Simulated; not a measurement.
# NaCl: stress in a strained cell

NaCl is deformed so: equal xx and yy strain of +2 %. What stress and forces result, by LAPW, PAW and all-electron datasets made for the crystal?

Computed with an electronic-structure code (DFT PBEsol, scalar-relativistic, unless a step's input says otherwise).

### 1 The system as given

The structure is cubic, space group Pm-3m (No. 221). The conventional cell has a = 2.860 Å, b = 2.860 Å, c = 2.860 Å, α = 90.00°, β = 90.00°, γ = 90.00°. Na (site symmetry m-3m) is surrounded by 8 Cl at 2.48 Å. Cl (site symmetry m-3m) has 8 Na at 2.48 Å as nearest neighbours.

Coordinates:

```cif
data_structure
_symmetry_space_group_name_H-M 'P 1'
_symmetry_Int_Tables_number 1
_cell_length_a 2.8600
_cell_length_b 2.8600
_cell_length_c 2.8600
_cell_angle_alpha 90.000
_cell_angle_beta 90.000
_cell_angle_gamma 90.000
_cell_volume 23.39
loop_
_atom_site_label
_atom_site_type_symbol
_atom_site_fract_x
_atom_site_fract_y
_atom_site_fract_z
_atom_site_occupancy
Na1 Na 0.00000 0.00000 0.00000 1
Cl1 Cl 0.50000 0.50000 0.50000 1
```

Atoms are numbered in the order of the input: Na1, Cl2.

### 2 After the deformation

Space group Pm-3m before, P4/mmm after.

### 3 All-electron LAPW

Input file input.yaml:

```yaml
crystal:
  lattice:
    - [2.9172, 0.0, 0.0]
    - [0.0, 2.9172, 0.0]
    - [0.0, 0.0, 2.86]
  atoms:
    - { symbol: Na, position: [0.0, 0.0, 0.0] }
    - { symbol: Cl, position: [0.5, 0.5, 0.5] }
kpoints:
  mp_grid: { grid: [9, 9, 9] }
  band_path:
    path:
      - [0.0, 0.0, 0.0]
      - [0.0, 0.5, 0.0]
      - [0.5, 0.5, 0.0]
      - [0.0, 0.0, 0.0]
      - [0.0, 0.0, 0.5]
      - [0.0, 0.5, 0.5]
      - [0.5, 0.5, 0.5]
      - [0.0, 0.0, 0.5]
      - [0.0, 0.5, 0.0]
    npoints: 5
scf:
  occupations: { method: fermi_dirac, width: 0.03 }
hamiltonian:
  xc: pbesol
  pseudopotentials: { kind: all_electron, lapw: { basis_error: 0.0005 } }
output:
  forces: true
  stress: true
  eigenvalues: true
```

Run with:

```sh
$ dft run input.yaml --threads 1 --pin off --max-ram 3072MiB --backend cpu --events-out ev --progress --plain --runs-dir out
```

What it wrote:

```text
LAPW: plane waves up to 7.783 Å⁻¹, error target 5.0e-4 eV per atom; small_component_spin mean_spin; Na in spheres of 1.274 Å, 9 of its electrons in bands, Dirac shells []; Cl in spheres of 1.236 Å, 15 of its electrons in bands, Dirac shells []
Engine: dft
Pseudopotentials: kind: all_electron
Pseudopotential: Na, LAPW, valence charge 9, Koelling and Harmon's equation, gaussian nucleus
Pseudopotential: Cl, LAPW, valence charge 15, Koelling and Harmon's equation, gaussian nucleus
Functional definition: PBEsol
  exchange = pbesol_x
  correlation = pbesol_c
Crystal: 2 atoms, lattice volume = 24.339 Å³
Basis set: ecut = 230.78896880818664 eV, 187 PW (Γ), exchange–correlation at level 2
Bands: 16, of which v1, the nominal top of the filled ones, is band 12 counted from 1 (11 counted from 0)
Symmetry: 16 space group operations
Space group: P4/mmm (ITA 123), of the structure as read, at distance tolerance 2.9e-5 Å
k-points: 75 of 729
Non-local potential: Na, projectors of the file, none
Non-local potential: Cl, projectors of the file, none
Initial density: superposition of atomic densities (chi_scale 0.1, normalization cell, long waves kept (reshape's long-wave potential 0.00 eV rms))
Initial wavefunctions: plane waves of lowest kinetic energy (no species holds an atomic orbital)
Functional: x = pbesol(κ = 0.804, μ = 0.12345679012345678), c = pbesol(β = 0.046)
iter 1 solved again at ethr=1.62e-3 eV; its pass at ethr=1.00e-1 eV (dr2=3.89e-1 eV) is discarded
SCF iter   1: F=—  HF=-16950.880597 eV  |F-HF|=—  |Δ(HF+E_count)|=         —  Δρ=3.25e-2  dr2=3.89e-1  ethr=1.62e-3  ⟨swp⟩=2.0  Hψ=8204  notcnv=0
preconditioner: auto → none  [insulator: Δε(μ)=5.351 eV  Ē_g=22.805 eV  σ=0.030 eV  W_gap=1.00  n_scr=6 (ndim 8)  ℏωp=28.2 eV  f_vac=0.000  D(μ)=0.00/eV (n_scr^D=0)  ε∞_Penn≈2.5]
iter 2 solved again at ethr=1.03e-4 eV; its pass at ethr=1.62e-3 eV (dr2=2.46e-2 eV) is discarded
SCF iter   2: F=—  HF=-16950.630277 eV  |F-HF|=—  |Δ(HF+E_count)|=   2.50e-1  Δρ=8.18e-3  dr2=2.46e-2  ethr=1.03e-4  ⟨swp⟩=2.0  Hψ=6306  notcnv=0
SCF iter   3: F=—  HF=-16950.622915 eV  |F-HF|=—  |Δ(HF+E_count)|=         —  Δρ=2.92e-3  dr2=2.95e-3  ethr=1.03e-4  ⟨swp⟩=2.0  Hψ=3599  notcnv=0
the basis was enlarged: its passes take 752.2 KiB over the memory plan, 1 of 1 planned eigensolver slots
SCF iter   4: F=—  HF=-16950.622671 eV  |F-HF|=—  |Δ(HF+E_count)|=   2.43e-4  Δρ=3.28e-4  dr2=2.33e-5  ethr=1.23e-5  ⟨swp⟩=2.0  Hψ=3468  notcnv=0
SCF iter   5: F=—  HF=-16950.622667 eV  |F-HF|=—  |Δ(HF+E_count)|=   4.15e-6  Δρ=8.49e-5  dr2=8.20e-7  ethr=9.72e-8  ⟨swp⟩=2.7  Hψ=3362  notcnv=0
SCF iter   6: F=-16950.622669 eV  HF=-16950.622669 eV  |F-HF|=4.04e-8  |Δ(HF+E_count)|=   1.56e-6  Δρ=1.25e-5  dr2=1.86e-8  ethr=3.42e-9  ⟨swp⟩=3.0  Hψ=3482  notcnv=0
SCF 1 converged in 6 iterations: F = -16950.622669 eV  dr2 = 1.86e-8
NSCF: frozen V_eff on 41 k-points
SCF converged after 6 iterations
Free energy (F): -16950.622669 eV
Harris-Foulkes:  -16950.622669 eV  (|F-HF|=4.04e-8)
Internal energy: -16950.622669 eV  (E = F + TS)
E sigma→0 (E₀):  -16950.622669 eV
Fermi energy:    12.250544 eV
--- Per-component energies (eV) ---
  E_band       = -1639.035182
  E_kinetic    = 17036.883801
  E_xc         = -1134.633688
  E_electrostatic = -32852.872781  (all electrons and nuclei)
  E_smearing   = -0.000000  (= −TS)
  E_closure    = 0.000000  (closes the sum)
  E_atoms      = -16945.526520  (free atoms, spherical and without spin; not in F)
  Σ components = -16950.622669   (vs F -16950.622669, Δ=0.00e0)
  Basis errors (estimates in eV, not in F): energy 1.7e-4 per atom: plane waves 1.5e-4 (7.9e-5 summed), levels above the bands 2.2e-152, relativity 2.0e-8, radial functions 2.1e-5, core shells 2.9e-13; eigenvalues (radial functions only) 4.0e-5; not estimated: angular momenta, meshes, grids; target (lapw.basis_error) 5.0e-4; muffin-tin radii Na 1.274 Å, Cl 1.236 Å
--- Forces (eV/Å), atoms counted from 1 ---
  atom   1  Na    -0.00000000     0.00000000     0.00000000
  atom   2  Cl     0.00000000     0.00000000     0.00000000
  max |Σ_I F_I| component: 2.22e-31 eV/Å
--- Stress (GPa, compression-positive) ---
       48.853458       0.000000       0.000000
        0.000000      48.853458       0.000000
        0.000000       0.000000      53.617891
  P = ⅓ Tr σ = 50.4416 GPa (504.416 kbar)
--- Band table (eV; the first three rows and the last of 75) ---
  k-point 0: bands = ["-234.6014", "-173.7864", "-173.7864", "-173.7793", "-40.5541", "-12.5919", "-12.5919", "-12.5779", "-6.7189", "8.5930", "8.5930", "8.9370", "16.3996", "16.4780", "16.9340", "26.5804"]
  k-point 1: bands = ["-234.6014", "-173.7864", "-173.7864", "-173.7793", "-40.5513", "-12.6292", "-12.5877", "-12.5877", "-6.5617", "7.9672", "8.6489", "8.6489", "16.5940", "16.7024", "18.1543", "26.0092"]
  k-point 2: bands = ["-234.6014", "-173.7864", "-173.7864", "-173.7793", "-40.5440", "-12.7541", "-12.5769", "-12.5769", "-6.1382", "6.1105", "8.7964", "8.7964", "17.1607", "17.2487", "20.6930", "24.3318"]
  k-point 74: bands = ["-234.6014", "-173.7865", "-173.7865", "-173.7793", "-40.4953", "-12.7704", "-12.7438", "-12.7413", "-3.4776", "5.3297", "5.4597", "5.4892", "16.1485", "16.2319", "16.3086", "26.9549"]
```

Run time: 8.2 s. Hardware: 1 thread of Arm Neoverse V2, shared host; peak memory 0.3 GiB.

Result: pressure 50.44 GPa; gap 4.13 eV, direct at M.

### 4 PAW with frozen cores

Input file input.yaml:

```yaml
crystal:
  lattice:
    - [2.9172, 0.0, 0.0]
    - [0.0, 2.9172, 0.0]
    - [0.0, 0.0, 2.86]
  atoms:
    - { symbol: Na, position: [0.0, 0.0, 0.0] }
    - { symbol: Cl, position: [0.5, 0.5, 0.5] }
kpoints:
  mp_grid: { grid: [9, 9, 9] }
scf:
  occupations: { method: fermi_dirac, width: 0.03 }
hamiltonian:
  xc: pbesol
  pseudopotentials: { kind: paw }
output:
  forces: true
  stress: true
  eigenvalues: true
  efg: { contact_densities: true }
  write_density: true
  write_potential: true
  elf: true
  volumetric_format: npy
```

Run with:

```sh
$ dft run input.yaml --threads 1 --pin off --max-ram 3072MiB --backend cpu --events-out ev --progress --plain --runs-dir out
```

What it wrote:

```text
[... 1 set-up line as earlier in the session ...]
Pseudopotentials: kind: paw
Pseudopotential: Na, paw, valence charge 9, recommended cutoff 420 eV (normal)
Pseudopotential: Cl, paw, valence charge 7, recommended cutoff 420 eV (normal)
[... 3 set-up lines as earlier in the session ...]
Crystal: 2 atoms, lattice volume = 24.339 Å³
Basis set: ecut = 420 eV, 461 PW (Γ), exchange–correlation on 40×40×40 points (8 copies of the dense FFT grid, shifted against one another)
Bands: 12, of which v1, the nominal top of the filled ones, is band 8 counted from 1 (7 counted from 0)
[... 2 set-up lines as earlier in the session ...]
k-points: 75 of 729
Non-local potential: Na, projectors of the file, l = 0: 3, l = 1: 2, l = 2: 1
Non-local potential: Cl, projectors of the file, l = 0: 2, l = 1: 2, l = 2: 2
PAW form: soft (Blöchl's): semilocal exchange-correlation on the pseudo side does not see the compensation charge
PAW frozen core: Na, regenerated for the run's functional, and the local potential with it (the file was generated under x = pbe(κ = 0.804, μ = 0.2195149727645171), c = pbe(β = 0.06672455060314922))
PAW frozen core: Cl, regenerated for the run's functional, and the local potential with it (the file was generated under x = pbe(κ = 0.804, μ = 0.2195149727645171), c = pbe(β = 0.06672455060314922))
PAW one-centre angular grid: Na, 110 points (default); XC on 64 Gauss nodes
PAW one-centre angular grid: Cl, 110 points (default); XC on 64 Gauss nodes
Initial density: superposition of atomic densities (neutral atoms: chi_scale 0, normalization atom), corrected by the library's trained network
Initial wavefunctions: pseudopotential atomic-orbital guess
[... 1 set-up line as earlier in the session ...]
SCF iter   1: F=—  HF=-2538.413407 eV  |F-HF|=—  |Δ(HF+E_count)|=         —  Δρ=5.76e-3  dr2=6.53e-3  ethr=1.77e-3  ⟨swp⟩=7.1  Hψ=5621  notcnv=0
preconditioner: auto → none  [insulator: Δε(μ)=4.393 eV  Ē_g=23.149 eV  σ=0.030 eV  W_gap=1.00  n_scr=6 (ndim 8)  ℏωp=28.2 eV  f_vac=0.000  D(μ)=0.00/eV (n_scr^D=0)  ε∞_Penn≈2.5]
SCF iter   2: F=—  HF=-2538.410273 eV  |F-HF|=—  |Δ(HF+E_count)|=   3.13e-3  Δρ=1.95e-3  dr2=6.77e-4  ethr=4.08e-5  ⟨swp⟩=2.8  Hψ=2339  notcnv=0
SCF iter   3: F=—  HF=-2538.410203 eV  |F-HF|=—  |Δ(HF+E_count)|=   6.96e-5  Δρ=4.26e-4  dr2=1.91e-5  ethr=4.23e-6  ⟨swp⟩=2.0  Hψ=1425  notcnv=0
SCF iter   4: F=—  HF=-2538.410155 eV  |F-HF|=—  |Δ(HF+E_count)|=   4.77e-5  Δρ=1.56e-4  dr2=5.82e-6  ethr=1.20e-7  ⟨swp⟩=2.0  Hψ=1425  notcnv=0
SCF iter   5: F=—  HF=-2538.410153 eV  |F-HF|=—  |Δ(HF+E_count)|=   1.85e-6  Δρ=4.61e-5  dr2=4.26e-7  ethr=3.64e-8  ⟨swp⟩=2.2  Hψ=1190  notcnv=0
SCF iter   6: F=-2538.410153 eV  HF=-2538.410153 eV  |F-HF|=2.42e-9  |Δ(HF+E_count)|=   1.57e-7  Δρ=4.92e-6  dr2=6.44e-9  ethr=6.25e-10  ⟨swp⟩=7.5  Hψ=5324  notcnv=0
SCF 1 converged in 6 iterations: F = -2538.410153 eV  dr2 = 6.44e-9
SCF converged after 6 iterations
Free energy (F): -2538.410153 eV
Harris-Foulkes:  -2538.410153 eV  (|F-HF|=2.42e-9)
Internal energy: -2538.410153 eV  (E = F + TS)
E sigma→0 (E₀):  -2538.410153 eV
Fermi energy:    11.893331 eV
--- Per-component energies (eV) ---
  E_band       = -132.507035
  E_kinetic    = 293.576794
  E_local      = -1173.892662  (includes V_loc(G=0)·N_el)
  E_nonlocal   = 146.536994
  E_hartree    = 407.483110
  E_xc         = -149.510330
  E_vxc        = -177.926509  (∫ρ·V_xc dr)
  E_paw        = -895.346693  (= ΣΔE_a)
  E_vpaw       = -35.769133  (= ΣTr[D̂ρ^β])
  E_aug_tail   = 0.000101  (compensation charges beyond the density's cutoff)
  E_ewald      = -1167.390595
  E_core_change = 0.133126  (= ΣΔE_core)
  E_smearing   = -0.000000  (= −TS)
  E_closure    = 0.000000  (closes the sum)
  Σ components = -2538.410153   (vs F -2538.410153, Δ=0.00e0)
--- Forces (eV/Å), atoms counted from 1 ---
  atom   1  Na    -0.00000000     0.00000000     0.00000000
  atom   2  Cl     0.00000000     0.00000000     0.00000000
  max |Σ_I F_I| component: 4.78e-30 eV/Å
--- Stress (GPa, compression-positive) ---
       48.839340       0.000000       0.000000
        0.000000      48.839340       0.000000
        0.000000       0.000000      53.603106
  P = ⅓ Tr σ = 50.4273 GPa (504.273 kbar)
--- PAW observables at the nuclei: V_zz in 10²¹ V/m², potentials from the cell's mean, atoms counted from 1 ---
  atom   1  Na V_zz =    +0.116234   η = 0.0000   by run symmetry: allowed
            electrostatic potential = -982.204718 V   contact ρ = 5877.285073 e/Å³
  atom   2  Cl V_zz =    -1.130167   η = 0.0000   by run symmetry: allowed
            electrostatic potential = -1779.999655 V   contact ρ = 24015.339279 e/Å³
--- Band table (eV; the first three rows and the last of 75) ---
  k-point 0: bands = ["-40.8734", "-12.9071", "-12.9071", "-12.8933", "-7.0745", "8.2367", "8.2367", "8.5806", "16.0407", "16.1204", "16.5779", "26.2204"]
  k-point 1: bands = ["-40.8705", "-12.9450", "-12.9028", "-12.9028", "-6.9170", "7.6108", "8.2927", "8.2927", "16.2348", "16.3461", "17.7972", "25.6506"]
  k-point 2: bands = ["-40.8632", "-13.0708", "-12.8919", "-12.8919", "-6.4926", "5.7542", "8.4403", "8.4403", "16.8004", "16.8938", "20.3359", "23.9744"]
  k-point 74: bands = ["-40.8144", "-13.0866", "-13.0596", "-13.0571", "-3.8329", "4.9729", "5.1029", "5.1325", "15.7962", "15.8805", "15.9575", "26.5862"]
```

Wall time 2.3 s (1 thread of Arm Neoverse V2, shared host); peak memory 0.31 GiB.

In short: pressure 50.43 GPa; gap on the k mesh 4.46 eV (an odd mesh misses the zone boundary); Vzz Na1 0.12 (η = 0.00), Cl2 -1.13 (η = 0.00) (10²¹ V/m²).

Density in a lattice plane of the grid's cell (edges 2.92 and 2.86 Å, at 0.000 of the third edge), which holds Na.

Ten even steps from ' ' (0.05 e/Å³) to '@' (20.73 e/Å³):
```
%%##**==::                              ::==**##
**++==::..                              ..::==++
----::..                                  ..::--
....                                          ..
                                                
                                                
                                                
                                                
                                                
                                                
                                                
                                                
                                                
                                                
                                                
....                                          ..
----::..                                  ..::--
**++==::..                              ..::==++
%%##**==::                              ::==**##
@@%%##==::..                          ..::==##%%
```
Columns run along the first of these edges and rows up along the second, over one cell in 24 and 20 even steps from the bottom left corner. Atoms in the plane (fractional): Na at (0.00, 0.00).

ELF in the same plane.

Values, 12 rows by 12 columns:
```
0.33 0.47 0.57 0.32 0.02 0.02 0.02 0.02 0.02 0.32 0.57 0.47
0.57 0.57 0.45 0.15 0.02 0.04 0.05 0.04 0.02 0.15 0.45 0.57
0.44 0.35 0.15 0.04 0.04 0.07 0.08 0.07 0.04 0.04 0.15 0.35
0.06 0.03 0.02 0.04 0.08 0.09 0.10 0.09 0.08 0.04 0.02 0.03
0.01 0.02 0.04 0.07 0.09 0.10 0.11 0.10 0.09 0.07 0.04 0.02
0.01 0.02 0.05 0.08 0.10 0.11 0.11 0.11 0.10 0.08 0.05 0.02
0.01 0.02 0.04 0.07 0.09 0.10 0.11 0.10 0.09 0.07 0.04 0.02
0.06 0.03 0.02 0.04 0.08 0.09 0.10 0.09 0.08 0.04 0.02 0.03
0.44 0.35 0.15 0.04 0.04 0.07 0.08 0.07 0.04 0.04 0.15 0.35
0.57 0.57 0.45 0.15 0.02 0.04 0.05 0.04 0.02 0.15 0.45 0.57
0.33 0.47 0.57 0.32 0.02 0.02 0.02 0.02 0.02 0.32 0.57 0.47
0.13 0.34 0.57 0.41 0.04 0.02 0.02 0.02 0.04 0.41 0.57 0.34
```
Columns run along the first of these edges and rows up along the second, over one cell in 12 and 12 even steps from the bottom left corner. Atoms in the plane (fractional): Na at (0.00, 0.00).

Both are smooth fields of the valence electrons: close to the nuclei they are not physical.

The highest ELF values outside the cores: 0.87 in the shell around Cl, 0.7 Å from Cl.

(Part 1 of 2 ends here.)
